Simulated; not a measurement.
# RuH+ (singlet): from Hartree-Fock to the top rungs, def2-SVP

How much of the correlation energy of RuH+ (singlet) does each wave-function method recover here?

Method: def2-SVP, core rule «outside noble gas», up to 4 orbitals frozen; program: unnamed code, Gaussian basis.

To be run: UHF; CCSD(T) on RHF; CISD; CCSDT(Q) on RHF; CISDTQ; CCSDTQ on RHF; CCSDTQ on UHF; CASSCF and MRCISD+Q, 8 electrons in 7 orbitals; CASSCF and NEVPT2, 8 electrons in 7 orbitals.

9 further runs of the same task are left out: 4 for a known fault of the program, 5 set aside as unsound or not needed.

### Step 1. The geometry

The geometry is a PBE0/def2-TZVP stationary point (not a proven minimum) of the parent state, kept for this charge and spin. No spin-orbit coupling is included. Elements past krypton take def2 core potentials.

2 atoms, charge 1, spin multiplicity 1.

Atoms are counted from 1 here; the program's logs count them from 0.

Bond lengths: Ru1–H2 1.582 Å.

Geometry (Å):

```xyz
2

Ru    0.0000    0.0000    0.0000
H     0.0000    0.0000    1.5816
```

In the tables R marks a restricted determinant and U an unrestricted one; 'valence' is the active space of 8 electrons in 7 orbitals; energies count from the table's Hartree-Fock row.

### Step 2. UHF

in.yaml reads:

```yaml
crystal:
  periodic: [false, false, false]
  atoms:
    - {symbol: Ru, position_ang: [0.000000, 0.000000, 0.000000]}
    - {symbol: H, position_ang: [0.000000, 0.000000, 1.581600]}
basis:
  gaussian: {orbitals: def2-SVP}
total_charge: 1
magnetization: {spin_polarized: true, initial_magnetization: 0}
hamiltonian: {xc: hf}
output: {orbitals: {seedname: orbitals}}
```

Run with:

```console
$ dft run in.yaml --threads 1 --pin off --events-out ev --progress --plain --max-ram 4096MiB --backend cpu
```

The log of the run:

```text
Functional definition: HF
  name "HF"
  cite "Fock, Z. Phys. 61, 126 (1930) doi:10.1007/BF01340294"
  parent pbe
  exchange = exact_x
  correlation = 0
383 factors; integrals over basis functions are off by at most 1.2e-3 eV
mean field evaluation 1: about -2562.2123 eV, gradient 2.8e1 eV
mean field evaluation 2: about -2562.2171 eV, gradient 2.8e1 eV
mean field evaluation 4: about -2566.1417 eV, gradient 1.9e0 eV
mean field evaluation 8: about -2566.2188 eV, gradient 1.1e-1 eV
mean field evaluation 16: about -2566.3955 eV, gradient 1.2e0 eV
mean field evaluation 32: about -2567.3438 eV, gradient 7.0e-3 eV
mean field evaluation 64: about -2563.7328 eV, gradient 1.2e1 eV
mean field evaluation 96: about -2567.3360 eV, gradient 1.7e-1 eV
mean field evaluation 128: about -2567.1755 eV, gradient 3.8e0 eV
mean field evaluation 160: about -2567.2544 eV, gradient 3.1e-1 eV
mean field evaluation 192: about -2567.1294 eV, gradient 1.2e0 eV
mean field evaluation 224: about -2567.0805 eV, gradient 4.9e-1 eV
mean field evaluation 256: about -2566.4880 eV, gradient 1.4e0 eV
mean field evaluation 288: about -2567.1845 eV, gradient 2.9e-1 eV
mean field evaluation 320: about -2566.3089 eV, gradient 1.7e0 eV
mean field evaluation 352: about -2564.0683 eV, gradient 3.4e0 eV
mean field evaluation 384: about -2567.2230 eV, gradient 6.3e-1 eV
mean field evaluation 416: about -2567.1564 eV, gradient 2.8e-1 eV
mean field -2567.34383530 eV, -94.3481457391 hartree, gradient 8.0e-6 eV, S^2 1.430972; 10 other end points of the search recorded, 0 dependent functions left out
reference -2567.34383530 eV, -94.3481457391 hartree; 8, 8 occupied and 28, 28 virtual orbitals, 383 factors
Total energy: -2567.34383530 eV, -94.3481457391 hartree
```

Wall time 1.6 s (1 thread of AMD EPYC 7R13, shared host).

From the report: ⟨S²⟩ of the determinant 1.431 (pure singlet: 0.00). The determinant is far from a pure spin state, so its energy mixes those of several spin states (harmless only where they are near-degenerate, as at dissociation).

The unrestricted solution breaks the spin symmetry, so the restricted determinant is unstable here.

### Step 3. CCSD(T) on RHF

in.yaml, as its differences from that of step 2:

```diff
@@ -8,4 +8,3 @@
 total_charge: 1
-magnetization: {spin_polarized: true, initial_magnetization: 0}
-hamiltonian: {xc: hf}
-output: {orbitals: {seedname: orbitals}}
+magnetization: {spin_polarized: false}
+correlation: {method: ccsd_t, electrons: outside_noble_gas}
```

Same command.

The log of the run (excerpt; [...] marks lines left out):

```text
Functional definition: HF
  name "HF"
  cite "Fock, Z. Phys. 61, 126 (1930) doi:10.1007/BF01340294"
  parent pbe
[...]
383 factors; integrals over basis functions are off by at most 1.2e-3 eV
[...]
mean field -2566.21924722 eV, -94.3068178893 hartree, gradient 7.6e-7 eV, S^2 0.000000; 7 other end points of the search recorded, 0 dependent functions left out; unrestricted orbitals would lower it
[...]
determinant -2566.21924722 eV, -94.3068178893 hartree, with singles and doubles -2570.74882602 eV, -94.4732768401 hartree
determinant -2565.04937734 eV, -94.2638259645 hartree, with singles and doubles -2569.80994883 eV, -94.4387737398 hartree
determinant -2562.14222730 eV, -94.1569901710 hartree, with singles and doubles -2566.51299957 eV, -94.3176130890 hartree
[...]
unrestricted determinant -2567.34383530 eV, -94.3481457391 hartree, S^2 1.4310
4 core orbitals not correlated: weight in the atoms' cores, before any rotation towards them, 0.999 or more for the frozen orbitals, at most 0.000 for the correlated occupied ones
reference -2566.21924722 eV, -94.3068178893 hartree; 4, 4 occupied and 28, 28 virtual orbitals, 383 factors
second order -3.95245519 eV of doubles, -0.00000000 eV of singles
cycle   1  -4.53125912 eV  change   -1.7e-3 eV  update   4.9e-3
[...]
cycle  16  -4.54696701 eV  change   -1.7e-6 eV  update   1.3e-6
perturbative correction -0.18082612 eV, -0.0066452374 hartree
Total energy: -2570.94704035 eV, -94.4805610823 hartree
```

Run time: 3 s. Hardware: 1 thread of AMD EPYC 7R13, shared host.

From the report: correlation -4.7278 eV; T1 0.042; largest double amplitude 0.13.

### Step 4. CISD

in.yaml, as its differences from that of step 3:

```diff
@@ -8,3 +8,2 @@
 total_charge: 1
-magnetization: {spin_polarized: false}
-correlation: {method: ccsd_t, electrons: outside_noble_gas}
+correlation: {active_space: {ras: {orbitals: [4, 0, 28], electrons: 8, max_holes: 2, max_particles: 2}, fixed_orbitals: true}}
```

Same command.

The log of the run:

```text
Functional definition: HF
  name "HF"
  cite "Fock, Z. Phys. 61, 126 (1930) doi:10.1007/BF01340294"
  parent pbe
  exchange = exact_x
  correlation = 0
383 factors; integrals over basis functions are off by at most 1.2e-3 eV
mean field evaluation 1: about -2562.2123 eV, gradient 4.0e1 eV
mean field evaluation 2: about -2562.2171 eV, gradient 4.0e1 eV
mean field evaluation 4: about -2566.1417 eV, gradient 2.7e0 eV
mean field evaluation 8: about -2566.2188 eV, gradient 1.5e-1 eV
mean field evaluation 16: about -2557.6844 eV, gradient 1.9e1 eV
mean field evaluation 32: about -2562.1422 eV, gradient 3.7e-6 eV
mean field evaluation 64: about -2566.2191 eV, gradient 2.8e-1 eV
mean field evaluation 96: about -2566.1534 eV, gradient 4.4e0 eV
mean field -2566.21924722 eV, -94.3068178893 hartree, gradient 7.6e-7 eV, S^2 0.000000; 7 other end points of the search recorded, 0 dependent functions left out
reference -2566.21924722 eV, -94.3068178893 hartree; 8, 8 occupied and 28, 28 virtual orbitals, 383 factors
state -2570.47982503 eV, -94.4633912361 hartree
Total energy: -2570.47982503 eV, -94.4633912361 hartree
```

Run time: 0.85 s. Hardware: 1 thread of AMD EPYC 7R13, shared host.

From the report: 4,553 determinants.

### Step 5. CCSDT(Q) on RHF

in.yaml, as its differences from that of step 4:

```diff
@@ -8,2 +8,3 @@
 total_charge: 1
-correlation: {active_space: {ras: {orbitals: [4, 0, 28], electrons: 8, max_holes: 2, max_particles: 2}, fixed_orbitals: true}}
+magnetization: {spin_polarized: false}
+correlation: {method: ccsdt_q, electrons: outside_noble_gas}
```

Launched as before.

The log of the run (excerpt; [...] marks lines left out):

```text
Functional definition: HF
  name "HF"
  cite "Fock, Z. Phys. 61, 126 (1930) doi:10.1007/BF01340294"
  parent pbe
[...]
626 factors; integrals over basis functions are off by at most 1.7e-7 eV
[...]
mean field -2566.21926173 eV, -94.3068184228 hartree, gradient 4.4e-6 eV, S^2 0.000000; 7 other end points of the search recorded, 0 dependent functions left out; unrestricted orbitals would lower it
[...]
determinant -2566.21926173 eV, -94.3068184228 hartree, with singles and doubles -2570.74883740 eV, -94.4732772582 hartree
determinant -2565.04939440 eV, -94.2638265911 hartree, with singles and doubles -2569.80996043 eV, -94.4387741661 hartree
determinant -2562.14224528 eV, -94.1569908316 hartree, with singles and doubles -2566.51302365 eV, -94.3176139743 hartree
[...]
unrestricted determinant -2567.34385118 eV, -94.3481463227 hartree, S^2 1.4310
4 core orbitals not correlated: weight in the atoms' cores, before any rotation towards them, 0.999 or more for the frozen orbitals, at most 0.000 for the correlated occupied ones
reference -2566.21926173 eV, -94.3068184228 hartree; 4, 4 occupied and 28, 28 virtual orbitals, 626 factors
second order -3.95246835 eV of doubles, -0.00000000 eV of singles
cycle   1  -4.16930463 eV  change   -2.2e-1 eV  update   8.4e-2
[...]
cycle  48  -4.79572800 eV  change    1.0e-7 eV  update   1.6e-7
perturbative correction -0.02206060 eV, -0.0008107121 hartree
Total energy: -2571.03705034 eV, -94.4838688884 hartree
```

Run time: 6 s. Hardware: 1 thread of AMD EPYC 7R13, shared host.

From the report: correlation -4.8178 eV; T1 0.040; largest double amplitude 0.25.

### Step 6. CISDTQ

in.yaml, as its differences from that of step 5:

```diff
@@ -8,3 +8,2 @@
 total_charge: 1
-magnetization: {spin_polarized: false}
-correlation: {method: ccsdt_q, electrons: outside_noble_gas}
+correlation: {active_space: {ras: {orbitals: [4, 0, 28], electrons: 8, max_holes: 4, max_particles: 4}, fixed_orbitals: true}}
```

Run with:

```console
$ dft run in.yaml --threads 2 --pin off --events-out ev --progress --plain --max-ram 24576MiB --backend cuda --devices 0, --max-vram 18GiB
```

The log of the run:

```text
Functional definition: HF
  name "HF"
  cite "Fock, Z. Phys. 61, 126 (1930) doi:10.1007/BF01340294"
  parent pbe
  exchange = exact_x
  correlation = 0
383 factors; integrals over basis functions are off by at most 1.2e-3 eV
mean field evaluation 1: about -2562.2123 eV, gradient 4.0e1 eV
mean field evaluation 2: about -2562.2171 eV, gradient 4.0e1 eV
mean field evaluation 4: about -2566.1417 eV, gradient 2.7e0 eV
mean field evaluation 8: about -2566.2188 eV, gradient 1.5e-1 eV
mean field evaluation 16: about -2557.6844 eV, gradient 1.9e1 eV
mean field evaluation 32: about -2562.1422 eV, gradient 3.7e-6 eV
mean field evaluation 64: about -2566.2191 eV, gradient 2.9e-1 eV
mean field evaluation 96: about -2563.9708 eV, gradient 4.4e0 eV
mean field -2566.21924722 eV, -94.3068178893 hartree, gradient 7.6e-7 eV, S^2 0.000000; 7 other end points of the search recorded, 0 dependent functions left out
reference -2566.21924722 eV, -94.3068178893 hartree; 8, 8 occupied and 28, 28 virtual orbitals, 383 factors
state -2570.98905954 eV, -94.4821052589 hartree
Total energy: -2570.98905954 eV, -94.4821052589 hartree
```

It took 14 s on 1 × H100 (card shared with other runs) with 2 threads of AMD EPYC 7R13, shared host; peak host memory 0.77 GiB.

From the report: 2,167,063 determinants.

### Step 7. CCSDTQ on RHF

in.yaml, as its differences from that of step 6:

```diff
@@ -8,2 +8,3 @@
 total_charge: 1
-correlation: {active_space: {ras: {orbitals: [4, 0, 28], electrons: 8, max_holes: 4, max_particles: 4}, fixed_orbitals: true}}
+magnetization: {spin_polarized: false}
+correlation: {method: ccsdtq, electrons: outside_noble_gas}
```

Same command.

The log of the run (excerpt; [...] marks lines left out):

```text
Functional definition: HF
  name "HF"
  cite "Fock, Z. Phys. 61, 126 (1930) doi:10.1007/BF01340294"
  parent pbe
[...]
626 factors; integrals over basis functions are off by at most 1.7e-7 eV
[...]
mean field -2566.21926173 eV, -94.3068184228 hartree, gradient 4.4e-6 eV, S^2 0.000000; 7 other end points of the search recorded, 0 dependent functions left out; unrestricted orbitals would lower it
determinant -2566.21926173 eV, -94.3068184228 hartree, with singles and doubles -2570.74883550 eV, -94.4732771884 hartree
determinant -2565.04939440 eV, -94.2638265911 hartree, with singles and doubles -2569.80995790 eV, -94.4387740732 hartree
determinant -2562.14224528 eV, -94.1569908316 hartree, with singles and doubles -2566.51302335 eV, -94.3176139631 hartree
[...]
unrestricted determinant -2567.34385118 eV, -94.3481463226 hartree, S^2 1.4310
4 core orbitals not correlated: weight in the atoms' cores, before any rotation towards them, 0.999 or more for the frozen orbitals, at most 0.000 for the correlated occupied ones
reference -2566.21926173 eV, -94.3068184228 hartree; 4, 4 occupied and 28, 28 virtual orbitals, 626 factors
second order -3.95246835 eV of doubles, -0.00000000 eV of singles
cycle   1  -4.16930573 eV  change   -2.2e-1 eV  update   8.4e-2
[...]
cycle  21  -4.82709843 eV  change   -4.5e-7 eV  update   8.3e-8
Total energy: -2571.04636016 eV, -94.4842110181 hartree
```

It took 27 s on 1 × H100 (card shared with other runs) with 2 threads of AMD EPYC 7R13, shared host; peak host memory 0.94 GiB.

From the report: correlation -4.8271 eV; T1 0.040; largest double amplitude 0.28.

[end of part 1 of 2]
